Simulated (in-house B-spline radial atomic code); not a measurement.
# Cs³⁴⁺: ionisation energy by several methods

Aim: the ionisation energy of Cs³⁴⁺ by several methods, each as the difference of two self-consistent energies (Cs³⁴⁺ and the next ion, [Ar] 3d2).

Method: Dirac-Coulomb, several functionals; spherical all-electron atom at the radial basis limit. Code: in-house B-spline radial atomic code version 1.

### Step 1. The atom as given

```
element       : caesium (Z = 55)
charge        : +34
electrons     : 21
configuration : [Ar] 3d3
nucleus       : Fermi, rms radius 4.804 fm
```

The outer shells:

[Ar] 3d3
```
[Ar] core
3d [↑ ][↑ ][↑ ][  ][  ]
```

The boxes only draw the filling; these runs are spin-restricted and spherical.

### Step 2. relativistic LDA

Settings of the run:

```ini
Z = 55
electrons = 21.0
configuration = [Ar] 3d3
hamiltonian = dirac
method = lda_x_rel,vwn
spin_polarised = False
nucleus = fermi
rms_radius = 4.8041
mass_number = 133
atomic_mass = 132.905451958
speed_of_light = 137.035999084
```

The program writes no log. Results of the run, from its result record (rounded, main fields):

```text
status: converged
scf [iteration, energy, orbital gradient]:
  - [1, -6895.12684891, 5.89]
  - [2, -6929.69333731, 0.578]
  - [3, -6930.44910743, 0.24]
  - [4, -6930.58373947, 0.1]
  - [5, -6930.6117812, 0.0161]
  - [6, -6930.61254605, 9.81e-06]
  - [7, -6930.61254605, 6.35e-08]
energy [hartree]: {"total": -6930.61254605, "kinetic": 7405.50988637, "nuclear": -15479.1570674, "coulomb": 1260.42962521, "xc": -117.394990204}
qed [hartree]: {"self_energy": 4.645047, "uehling": -0.6540963, "wichmann_kroll": 0.01598404}
recoil [hartree]: 0.02048894
orbitals [hartree, bohr; first row names the columns]:
  - ["name", "occ", "eps", "<r>", "<r^2>", "<1/r>", "r_max", "density_at_nucleus", "small_component", "self_energy", "hyperfine_A/g_I (MHz)"]
  - ["1s1/2", 2.0, -1368.6689, 0.026209, 0.000932, 59.161, 0.016853, 120650.0, 0.040906, 1.9391, 52628000.0]
  - ["2s1/2", 2.0, -265.81093, 0.11126, 0.014637, 13.971, 0.095083, 14917.0, 0.0089338, 0.2533, 6284300.0]
  - ["2p1/2", 2.0, -254.42398, 0.093578, 0.010757, 13.938, 0.072652, 445.65, 0.0089423, 0.0035825, 1972500.0]
  - ["2p3/2", 4.0, -241.45075, 0.099303, 0.011982, 12.781, 0.077562, "-", 0.0084759, 0.024132, 291950.0]
  - ["3s1/2", 2.0, -94.749688, 0.28014, 0.089485, 5.3925, 0.26244, 3507.2, 0.0031109, 0.061629, 1469800.0]
  - ["3p1/2", 2.0, -90.315814, 0.26722, 0.082643, 5.3276, 0.24738, 117.56, 0.0030632, 0.0023197, 455490.0]
  - ["3p3/2", 4.0, -87.347252, 0.27666, 0.088376, 5.0334, 0.25688, "-", 0.0029441, 0.006752, 67927.0]
  - ["3d3/2", 1.2, -80.271705, 0.24237, 0.068241, 4.914, 0.20222, "-", 0.0028197, -0.00054859, 34378.0]
  - ["3d5/2", 1.8, -79.587626, 0.24529, 0.069763, 4.8386, 0.20485, "-", 0.0027856, 0.00126, 14115.0]
sum_r [bohr^k]: {"-1": 281.4442, "1": 3.793027, "2": 1.005801}
density_at_nucleus [bohr^-3]: 279269.2
ionisation_energy [hartree]: 81.583853
```

Wall time 0.83 s (1 thread, shared host).

The run also solves the next ion with the same method; the record keeps the difference, ionisation_energy.

### Step 3. LDA (PW92)

Changes to the settings of step 2:

```diff
@@ -4,3 +4,3 @@
 hamiltonian = dirac
-method = lda_x_rel,vwn
+method = lda,pw
 spin_polarised = False
```

From the record:

```text
status: converged
iterations: 8
energy [hartree]: {"total": -6941.65549518, "kinetic": 7439.05546123, "nuclear": -15514.4906236, "coulomb": 1262.4179788, "xc": -128.63831165}
breit [hartree]: {"gaunt": 6.380257, "retardation": -0.6352588, "frequency_dependence": -0.06970123}
qed [hartree]: {"self_energy": 4.676643, "uehling": -0.6588671, "wichmann_kroll": 0.01609669}
recoil [hartree]: 0.02050952
total_with_corrections [hartree]: -6931.9258164
orbitals [hartree, bohr; first row names the columns]:
  - ["name", "occ", "eps", "<r>"]
  - ["1s1/2", 2.0, -1375.2006, 0.02613]
  - ["2s1/2", 2.0, -266.60167, 0.111]
  - ["2p1/2", 2.0, -255.01062, 0.09339]
  - ["2p3/2", 4.0, -241.92361, 0.099139]
  - ["3s1/2", 2.0, -94.923034, 0.27967]
  - ["3p1/2", 2.0, -90.431383, 0.26689]
  - ["3p3/2", 4.0, -87.441222, 0.27637]
  - ["3d3/2", 1.2, -80.305144, 0.24224]
  - ["3d5/2", 1.8, -79.618758, 0.24517]
sum_r [bohr^k]: {"-1": 282.0866, "1": 3.788187, "2": 1.003477}
ionisation_energy [hartree]: 81.6156068
ionisation_energy_with_corrections [hartree]: 81.584409
```

Wall time 1.2 s (1 thread, shared host).

### Step 4. PBEsol, a GGA

Changes to the settings of step 3:

```diff
@@ -4,3 +4,3 @@
 hamiltonian = dirac
-method = lda,pw
+method = pbesol
 spin_polarised = False
```

From the record:

```text
status: converged
iterations: 8
energy [hartree]: {"total": -6945.05784173, "kinetic": 7443.99004791, "nuclear": -15519.6049922, "coulomb": 1262.63223033, "xc": -132.075127742}
breit [hartree]: {"gaunt": 6.384975, "retardation": -0.6353362, "frequency_dependence": -0.06976456}
qed [hartree]: {"self_energy": 4.683597, "uehling": -0.6599248, "wichmann_kroll": 0.01612006}
recoil [hartree]: 0.02052508
total_with_corrections [hartree]: -6935.31765086
orbitals [hartree, bohr; first row names the columns]:
  - ["name", "occ", "eps", "<r>"]
  - ["1s1/2", 2.0, -1375.9833, 0.026117]
  - ["2s1/2", 2.0, -266.69884, 0.11094]
  - ["2p1/2", 2.0, -255.03828, 0.093364]
  - ["2p3/2", 4.0, -241.94165, 0.099111]
  - ["3s1/2", 2.0, -94.976035, 0.27951]
  - ["3p1/2", 2.0, -90.448642, 0.26687]
  - ["3p3/2", 4.0, -87.461404, 0.27631]
  - ["3d3/2", 1.2, -80.288671, 0.24232]
  - ["3d5/2", 1.8, -79.603002, 0.24524]
sum_r [bohr^k]: {"-1": 282.1796, "1": 3.787499, "2": 1.003038}
ionisation_energy [hartree]: 81.5978861
ionisation_energy_with_corrections [hartree]: 81.5666815
```

Run time: 0.92 s. Hardware: 1 thread, shared host.

### Step 5. All methods side by side

| method | rung | total energy (hartree) | ΔSCF (eV) | −ε highest (eV) | ΔSCF less tabulated (eV) |
| --- | --- | --- | --- | --- | --- |
| relativistic LDA | LDA | -6930.6125 | 2220.01 | 2165.69 (3d5/2) | -9.99 |
| LDA (PW92) | LDA | -6941.6555 | 2220.87 | 2166.54 (3d5/2) | -9.13 |
| PBEsol | GGA | -6945.0578 | 2220.39 | 2166.11 (3d5/2) | -9.61 |

**Reading.** The tabulated ionisation energy is 2230 ± 5 eV (tabulated theoretical; NIST Atomic Spectra Database). LDA (PW92) comes nearest (-9.13 eV) and relativistic LDA is farthest (-9.99 eV, 0.45 %). All methods miss on the same side by much the same amount, which points to something that they share. Open shells are averaged (over orientations, and over spins where the run is restricted), while tables refer to the lowest levels.

Members of this set that are not shown: 1 used exact exchange with fractional occupations of an open shell, which is unsound here.

Cost against accuracy (CPU time on one thread of a shared host; * marks runs that also wrote radial tables):

| method | CPU time | miss (eV) |
| --- | --- | --- |
| relativistic LDA | 0.83 s | -9.99 |
| PBEsol | 0.92 s | -9.61 |
| LDA (PW92) | 1.2 s | -9.13 |
